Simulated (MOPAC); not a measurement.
# AM1 run of CHBr2Cl (chlorodibromomethane)

Aim: the adiabatic ionisation energy of CHBr2Cl (chlorodibromomethane) at AM1, from 2 runs. 

Program for the calculation: MOPAC 23.2.5.

5 further runs of the same task are left out: 5 set aside as unsound or not needed.

**The experiment to reproduce.**

From Active Thermochemical Tables, for the gas at 298.15 K: heat of formation -0.7 kcal/mol.

The results are compared with them further down.

### Step 1. Starting point

CHBr2Cl: 5 atoms, total charge 0, spin state singlet. As SMILES, `ClC(Br)Br`. All atoms were displaced at random from a relaxed shape. The run starts from this shape.

Bond lengths: Cl1–C2 1.773 Å, C2–Br3 1.929 Å, C2–Br4 1.916 Å, C2–H5 1.090 Å. Angles: Cl1–C2–Br3 110.9°, Cl1–C2–Br4 112.1°, Br3–C2–Br4 109.6°, Cl1–C2–H5 109.3°, Br3–C2–H5 106.2°, Br4–C2–H5 108.5°.

### Step 2. A geometry optimisation at AM1

job.mop reads:

```
AM1 CYCLES=300 GNORM=0.05 DISP PRECISE BONDS AUX(PRECISION=9) THREADS=1
AM1 optimise

Cl    -0.675202 +1     0.351999 +1     1.612361 +1
C      0.055967 +1     0.121973 +1     0.013921 +1
Br     1.197244 +1    -1.433003 +1    -0.005063 +1
Br    -1.262721 +1    -0.032120 +1    -1.367926 +1
H      0.697252 +1     0.973061 +1    -0.214099 +1
```

Started as:

```
mopac job.mop
```

job.out:

```text
MOPAC v23.2.5
AM1 CALCULATION RESULTS
[...]
 *  GNORM      - EXIT WHEN GRADIENT NORM DROPS BELOW 0.050
[...]
           Empirical Formula: C H Cl Br2  =     5 atoms
      MOLECULAR POINT GROUP   :   Cs
[...]
 CYCLE:     1 TIME:   0.004 TIME LEFT:  2.00D  GRAD.:    41.730 HEAT: -2.931485
[...]
 CYCLE:    15 TIME:   0.000 TIME LEFT:  2.00D  GRAD.:     0.009 HEAT: -3.732143
[...]
     SCF FIELD WAS ACHIEVED
[...]
                              SUM =         -3.73214 KCAL/MOL = FINAL HEAT OF FORMATION
          TOTAL ENERGY            =      -1222.44700 EV
          ELECTRONIC ENERGY       =      -2611.93518 EV
          CORE-CORE REPULSION     =       1389.48818 EV
          COSMO AREA              =        125.65 SQUARE ANGSTROMS
          COSMO VOLUME            =        116.91 CUBIC ANGSTROMS
          GRADIENT NORM           =          0.00867          =       0.00388 PER ATOM
          IONIZATION POTENTIAL    =         11.167802 EV
          HOMO LUMO ENERGIES (EV) =        -11.168 -0.728
          NO. OF FILLED LEVELS    =         13
          MOLECULAR WEIGHT        =        208.2799         POINT GROUP:  Cs
[...]
                             CARTESIAN COORDINATES
   1   Cl       -0.668287995     0.351760323     1.586303650
   2    C        0.047622147     0.097872367     0.027305354
   3   Br        1.204739597    -1.433979320     0.001438554
   4   Br       -1.269434842    -0.023375149    -1.364406646
   5    H        0.678092499     0.988504407    -0.194984519
           Empirical Formula: C H Cl Br2  =     5 atoms
      MOLECULAR POINT GROUP   :   Cs
[...]
              NET ATOMIC CHARGES AND DIPOLE CONTRIBUTIONS
  ATOM NO.   TYPE          CHARGE      No. of ELECS.   s-Pop       p-Pop
    1         Cl          -0.017219        7.0172     1.98515     5.03207
    2          C          -0.246457        4.2465     1.28121     2.96524
    3         Br           0.049437        6.9506     1.97355     4.97701
    4         Br           0.049429        6.9506     1.97355     4.97702
    5          H           0.164809        0.8352     0.83519
 DIPOLE           X         Y         Z       TOTAL
 POINT-CHG.     0.520     0.292    -0.641     0.876
 HYBRID         0.056     0.467     0.381     0.606
 SUM            0.576     0.759    -0.260     0.987
[...]
 * JOB ENDED NORMALLY *
[...]
```

Wall time 0.04 s (1 thread of Intel Xeon 6975P-C (Granite Rapids), shared host).

Step by step:

```
step  energy from the first frame kept (eV)  largest force (eV/Å)
   0                                 0.0000                1.3121
   1                                -0.0291                0.3361
   2                                -0.0318                0.1890
   3                                -0.0335                0.1450
   4                                -0.0337                0.1389
   5                                -0.0343                0.0602
   6                                -0.0345                0.0464
   7                                -0.0346                0.0208
   8                                -0.0347                0.0176
   9                                -0.0347                0.0101
  10                                -0.0347                0.0058
  11                                -0.0347                0.0063
  12                                -0.0347                0.0036
  13                                -0.0347                0.0021
  14                                -0.0347                0.0002
```

After the run. Bond lengths: Cl1–C2 1.734 Å, C2–Br3 1.920 Å, C2–Br4 1.920 Å, C2–H5 1.114 Å. Angles: Cl1–C2–Br3 112.2°, Cl1–C2–Br4 112.2°, Br3–C2–Br4 110.7°, Cl1–C2–H5 107.2°, Br3–C2–H5 107.1°, Br4–C2–H5 107.1°.

### Step 3. The doublet cation: a geometry optimisation at AM1

mol.mop reads:

```
AM1 DISP DOUBLET GNORM=0.05 CHARGE=1 CYCLES=300 THREADS=1 AUX(PRECISION=6)
optimise of CHBr2Cl

Cl -0.668288 1 0.351760 1 1.586304 1
C 0.047622 1 0.097872 1 0.027305 1
Br 1.204740 1 -1.433979 1 0.001439 1
Br -1.269435 1 -0.023375 1 -1.364407 1
H 0.678092 1 0.988504 1 -0.194985 1
```

Started as:

```
mopac mol.mop
```

mol.out:

```text
MOPAC v23.2.5
AM1 CALCULATION RESULTS
[...]
 *  GNORM      - EXIT WHEN GRADIENT NORM DROPS BELOW 0.050
[...]
           Empirical Formula: C H Cl Br2  =     5 atoms
      MOLECULAR POINT GROUP   :   Cs
[...]
 CYCLE:     1 TIME:   0.004 TIME LEFT:  2.00D  GRAD.:    70.361 HEAT:  254.0583
[...]
 CYCLE:    28 TIME:   0.004 TIME LEFT:  2.00D  GRAD.:     0.020 HEAT:  233.4677
[...]
     SCF FIELD WAS ACHIEVED
[...]
                              SUM =        233.46772 KCAL/MOL = FINAL HEAT OF FORMATION
          TOTAL ENERGY            =      -1212.16104 EV
          ELECTRONIC ENERGY       =      -2623.93781 EV
          CORE-CORE REPULSION     =       1411.77677 EV
          COSMO AREA              =        123.47 SQUARE ANGSTROMS
          COSMO VOLUME            =        114.72 CUBIC ANGSTROMS
          GRADIENT NORM           =          0.02049          =       0.00916 PER ATOM
          IONIZATION POTENTIAL    =         17.256989 EV
          ALPHA SOMO LUMO (EV)    =        -17.342 -7.769
          BETA  SOMO LUMO (EV)    =        -17.257 -8.927
          NO. OF ALPHA ELECTRONS  =         13
          NO. OF BETA  ELECTRONS  =         12
          MOLECULAR WEIGHT        =        208.2799         POINT GROUP:  Cs
[...]
                             CARTESIAN COORDINATES
   1   Cl       -0.688034934     0.428945394     1.713669023
   2    C        0.051148610     0.291896418     0.227597743
   3   Br        0.993785939    -1.389886698    -0.210608216
   4   Br       -1.048414787    -0.215252352    -1.335137834
   5    H        0.693407163     1.176789257    -0.014376146
           Empirical Formula: C H Cl Br2  =     5 atoms
      MOLECULAR POINT GROUP   :   Cs
[...]
              NET ATOMIC CHARGES AND DIPOLE CONTRIBUTIONS
  ATOM NO.   TYPE          CHARGE      No. of ELECS.   s-Pop       p-Pop
    1         Cl           0.212351        6.7876     1.98401     4.80364
    2          C          -0.216088        4.2161     1.31518     2.90090
    3         Br           0.379218        6.6208     1.98298     4.63780
    4         Br           0.379272        6.6207     1.98297     4.63776
    5          H           0.245247        0.7548     0.75475
 DIPOLE           X         Y         Z       TOTAL
 POINT-CHG.     0.595     1.096     0.063     1.249
 HYBRID         0.035     0.254     0.202     0.326
 SUM            0.630     1.349     0.265     1.513
[...]
                    (S**2)  =    0.758968
[...]
 * JOB ENDED NORMALLY *
[...]
```

Run time: 0.06 s. Hardware: 1 thread of Intel Xeon 6975P-C (Granite Rapids), shared host.

The path in brief:

```
step  energy from the first frame kept (eV)  largest force (eV/Å)
   0                                 0.0000                2.6650
   2                                -0.0956                1.4655
   4                                -0.3084                1.3082
   6                                -0.3878                0.8453
   8                                -0.4701                0.2939
  10                                -0.4878                0.2768
  12                                -0.5881                0.2921
  14                                -0.8178                0.5248
  16                                -0.8813                0.3963
  18                                -0.8903                0.1157
  20                                -0.8919                0.0670
  22                                -0.8928                0.0391
  24                                -0.8929                0.0049
  26                                -0.8929                0.0017
  27                                -0.8929                0.0005
```

After the run. Bond lengths: Cl1–C2 1.665 Å, C2–Br3 1.977 Å, C2–Br4 1.977 Å, C2–H5 1.120 Å. Angles: Cl1–C2–Br3 118.6°, Cl1–C2–Br4 118.7°, Br3–C2–Br4 82.6°, Cl1–C2–H5 112.5°, Br3–C2–H5 110.5°, Br4–C2–H5 110.5°.

### Step 4. Results

Level: AM1.

| quantity | value |
| --- | --- |
| run 1, AM1: total energy at the end | -44.92410 Eh |
| run 1, AM1: dipole moment | 0.99 D |
| run 1, AM1: HOMO energy | -11.17 eV |
| run 1, AM1: LUMO energy | -0.73 eV |
| run 1, AM1: HOMO–LUMO gap | 10.44 eV |
| run 1, AM1: heat of formation | -3.7 kcal/mol |
| doublet cation: total energy at the end | -44.54610 Eh |
| doublet cation: HOMO energy (over α and β) | -17.26 eV |
| doublet cation: LUMO energy (over α and β) | -8.93 eV |
| doublet cation: heat of formation | 233.5 kcal/mol |
| doublet cation: ⟨S²⟩ | 0.759 |
| adiabatic ionisation energy (to the doublet cation, no zero-point term) | 10.286 eV |

**Reading.** The adiabatic ionisation energy (to the doublet cation, no zero-point term) is 10.29 eV (237 kcal/mol). The optimisation (run 1, AM1) took 14 steps and changed the energy by -0.035 eV. The measured heat of formation at 298 K is -0.7 kcal/mol (Active Thermochemical Tables); the method is off by -3.0 kcal/mol. The optimisation (doublet cation) took 27 steps and changed the energy by -0.893 eV.
